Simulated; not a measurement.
**The first electron to leave Bh³²⁺**

Aim: remove one electron from each of the outer sub-shells of Bh³²⁺ ([Xe] 4f14 5d(3/2: 4, 5/2: 3)) in turn, let the ion relax, and find the cheapest removal. The parent's configuration is the lowest that an earlier search found at this level.

Method: Dirac Kohn-Sham, relativistic LDA (MacDonald-Vosko exchange, VWN5 correlation), spin-unpolarised, spherical densities, finite nucleus. Code: a radial shooting solver on a logarithmic mesh, Libxc functionals.

2 further runs of the same task are left out: 2 set aside as unsound or not needed.

## Step 1: What is computed

- element: bohrium (Z = 107)
- charge: +32
- electrons: 75
- configuration: [Xe] 4f14 5d(3/2: 4, 5/2: 3)
- nuclear rms radius: 5.9733 fm

In the logs a row gives level, spin channel, occupation and eigenvalue; Etot, Ekin, Encl (electron-nucleus), Eh (Hartree) and Exc are energies, all in hartree; err is the last residual, it the number of iterations.

A shell typed twice in an input gives the lower j, then the higher j.

## Step 2: The parent, Bh³²⁺

From an earlier run at this level the parent has E = -41209.610762 hartree and these outer levels (eV):

```
level  occupation  energy (eV)
4d5/2           6      -2171.7
4f5/2           6      -1732.4
4f7/2           8      -1704.0
5s1/2           2      -1476.3
5p1/2           2      -1380.2
5p3/2           4      -1204.8
5d3/2           4      -1059.0
5d5/2           3      -1029.6
```

## Step 3: Remove 5d5/2: [Xe] 4f14 5d(3/2: 4, 5/2: 2)

The run's settings:

```text
Z 107
configuration [Xe] 4f14 5d4 5d2
relativity Dirac
functional lda_x_rel,vwn5
spin unpolarised
j_filling energy
nucleus finite rms 5.9733 fm
c 137.035999084
```

Standard output:

```text
1s1/2   1   2.0000       -6202.44074524
2s1/2   1   2.0000       -1263.01687564
2p1/2   1   2.0000       -1228.41799707
2p3/2   1   4.0000        -925.89971649
3s1/2   1   2.0000        -361.19081158
3p1/2   1   2.0000        -344.75058560
3p3/2   1   4.0000        -272.11439087
3d3/2   1   4.0000        -246.60249744
3d5/2   1   6.0000        -233.37355804
4s1/2   1   2.0000        -125.83613190
4p1/2   1   2.0000        -117.96195702
4p3/2   1   4.0000         -97.33638431
4d3/2   1   4.0000         -85.06611262
4d5/2   1   6.0000         -81.51921172
4f5/2   1   6.0000         -65.38521204
4f7/2   1   8.0000         -64.33997739
5s1/2   1   2.0000         -55.79877149
5p1/2   1   2.0000         -52.26070678
5p3/2   1   4.0000         -45.74361313
5d3/2   1   4.0000         -40.36721005
5d5/2   1   2.0000         -39.26822556
Etot -41171.05899399135
Ekin 55834.089180685405
Encl -108597.5818909061
Eh 12045.964344567465
Exc -453.5306283381166
err 1.3937405325859084e-10
it 15
```

E − E(parent) = 1049.0 eV.

## Step 4: Remove 5d3/2: [Xe] 4f14 5d(3/2: 3, 5/2: 3)

Changes since step 3:

```diff
@@ -1,3 +1,3 @@
 Z 107
-configuration [Xe] 4f14 5d4 5d2
+configuration [Xe] 4f14 5d3 5d3
 relativity Dirac
```

Standard output:

```text
1s1/2   1   2.0000       -6202.50901913
2s1/2   1   2.0000       -1263.07454910
2p1/2   1   2.0000       -1228.47965638
2p3/2   1   4.0000        -925.95667531
3s1/2   1   2.0000        -361.23422393
3p1/2   1   2.0000        -344.79467769
3p3/2   1   4.0000        -272.15724439
3d3/2   1   4.0000        -246.64576554
3d5/2   1   6.0000        -233.41615982
4s1/2   1   2.0000        -125.87305421
4p1/2   1   2.0000        -117.99915789
4p3/2   1   4.0000         -97.37210030
4d3/2   1   4.0000         -85.10206819
4d5/2   1   6.0000         -81.55465591
4f5/2   1   6.0000         -65.42101139
4f7/2   1   8.0000         -64.37557841
5s1/2   1   2.0000         -55.82384363
5p1/2   1   2.0000         -52.28543356
5p3/2   1   4.0000         -45.76421311
5d3/2   1   3.0000         -40.38701956
5d5/2   1   3.0000         -39.28708698
Etot -41169.95953554662
Ekin 55830.71598791983
Encl -108590.33761640055
Eh 12043.120721880472
Exc -453.45862894637935
err 1.394761431361954e-10
it 15
```

E − E(parent) = 1079.0 eV.

## Step 5: Remove 5p3/2: [Kr] 4d10 4f14 5s2 5p(1/2: 2, 3/2: 3) 5d(3/2: 4, 5/2: 3)

Changes since step 4:

```diff
@@ -1,3 +1,3 @@
 Z 107
-configuration [Xe] 4f14 5d3 5d3
+configuration [Kr] 4d10 4f14 5s2 5p2 5p3 5d4 5d3
 relativity Dirac
```

Standard output:

```text
1s1/2   1   2.0000       -6202.62507952
2s1/2   1   2.0000       -1263.10168513
2p1/2   1   2.0000       -1228.52721146
2p3/2   1   4.0000        -925.98237790
3s1/2   1   2.0000        -361.26284346
3p1/2   1   2.0000        -344.82410546
3p3/2   1   4.0000        -272.18699064
3d3/2   1   4.0000        -246.66698662
3d5/2   1   6.0000        -233.43830430
4s1/2   1   2.0000        -125.90704302
4p1/2   1   2.0000        -118.03316432
4p3/2   1   4.0000         -97.40645966
4d3/2   1   4.0000         -85.13427447
4d5/2   1   6.0000         -81.58693483
4f5/2   1   6.0000         -65.45371069
4f7/2   1   8.0000         -64.40837562
5s1/2   1   2.0000         -55.84895616
5p1/2   1   2.0000         -52.31020518
5p3/2   1   3.0000         -45.78532631
5d3/2   1   4.0000         -40.40673300
5d5/2   1   3.0000         -39.30601013
Etot -41164.58164223721
Ekin 55824.7480533935
Encl -108576.76308141195
Eh 12040.822755461673
Exc -453.3893696804357
err 1.4350897122015429e-10
it 15
```

E − E(parent) = 1225.3 eV.

## Step 6: Remove 5p1/2: [Kr] 4d10 4f14 5s2 5p(1/2: 1, 3/2: 4) 5d(3/2: 4, 5/2: 3)

Changes since step 5:

```diff
@@ -1,3 +1,3 @@
 Z 107
-configuration [Kr] 4d10 4f14 5s2 5p2 5p3 5d4 5d3
+configuration [Kr] 4d10 4f14 5s2 5p1 5p4 5d4 5d3
 relativity Dirac
```

Standard output:

```text
1s1/2   1   2.0000       -6202.96252665
2s1/2   1   2.0000       -1263.32704273
2p1/2   1   2.0000       -1228.76279878
2p3/2   1   4.0000        -926.19857930
3s1/2   1   2.0000        -361.45592860
3p1/2   1   2.0000        -345.02074809
3p3/2   1   4.0000        -272.37585756
3d3/2   1   4.0000        -246.85843194
3d5/2   1   6.0000        -233.62818443
4s1/2   1   2.0000        -126.07432388
4p1/2   1   2.0000        -118.20167239
4p3/2   1   4.0000         -97.56617780
4d3/2   1   4.0000         -85.29502677
4d5/2   1   6.0000         -81.74523654
4f5/2   1   6.0000         -65.61522502
4f7/2   1   8.0000         -64.56883465
5s1/2   1   2.0000         -55.94805732
5p1/2   1   1.0000         -52.40767601
5p3/2   1   4.0000         -45.86314979
5d3/2   1   4.0000         -40.48091582
5d5/2   1   3.0000         -39.37606992
Etot -41158.04693803966
Ekin 55796.9643323863
Encl -108530.4570359652
Eh 12028.576662280679
Exc -453.1308967414348
err 1.4039842564438855e-10
it 15
```

E − E(parent) = 1403.1 eV.

## Step 7: Summary of results

```
        case                                       final configuration  Δ-SCF (eV)  −ε of the level emptied (eV)
remove 5d5/2                              [Xe] 4f14 5d(3/2: 4, 5/2: 2)      1049.0                        1029.6
remove 5d3/2                              [Xe] 4f14 5d(3/2: 3, 5/2: 3)      1079.0                        1059.0
remove 5p3/2  [Kr] 4d10 4f14 5s2 5p(1/2: 2, 3/2: 3) 5d(3/2: 4, 5/2: 3)      1225.3                        1204.8
remove 5p1/2  [Kr] 4d10 4f14 5s2 5p(1/2: 1, 3/2: 4) 5d(3/2: 4, 5/2: 3)      1403.1                        1380.2
```

What this shows: The 5d5/2 electron leaves first, at 1049.0 eV; the next cheapest, 5d3/2, costs 1079.0 eV. 5d5/2 is also the highest occupied level of the parent. NIST lists 1049 eV (theoretical), between the same two configurations. Spin polarisation and multiplet splitting are left out, so open shells lie too high by an amount that depends on their filling.

Timing: 5 timed runs behind this needed 0.15 to 0.16 s of wall time each (median 0.16 s), on one thread (processor not recorded).
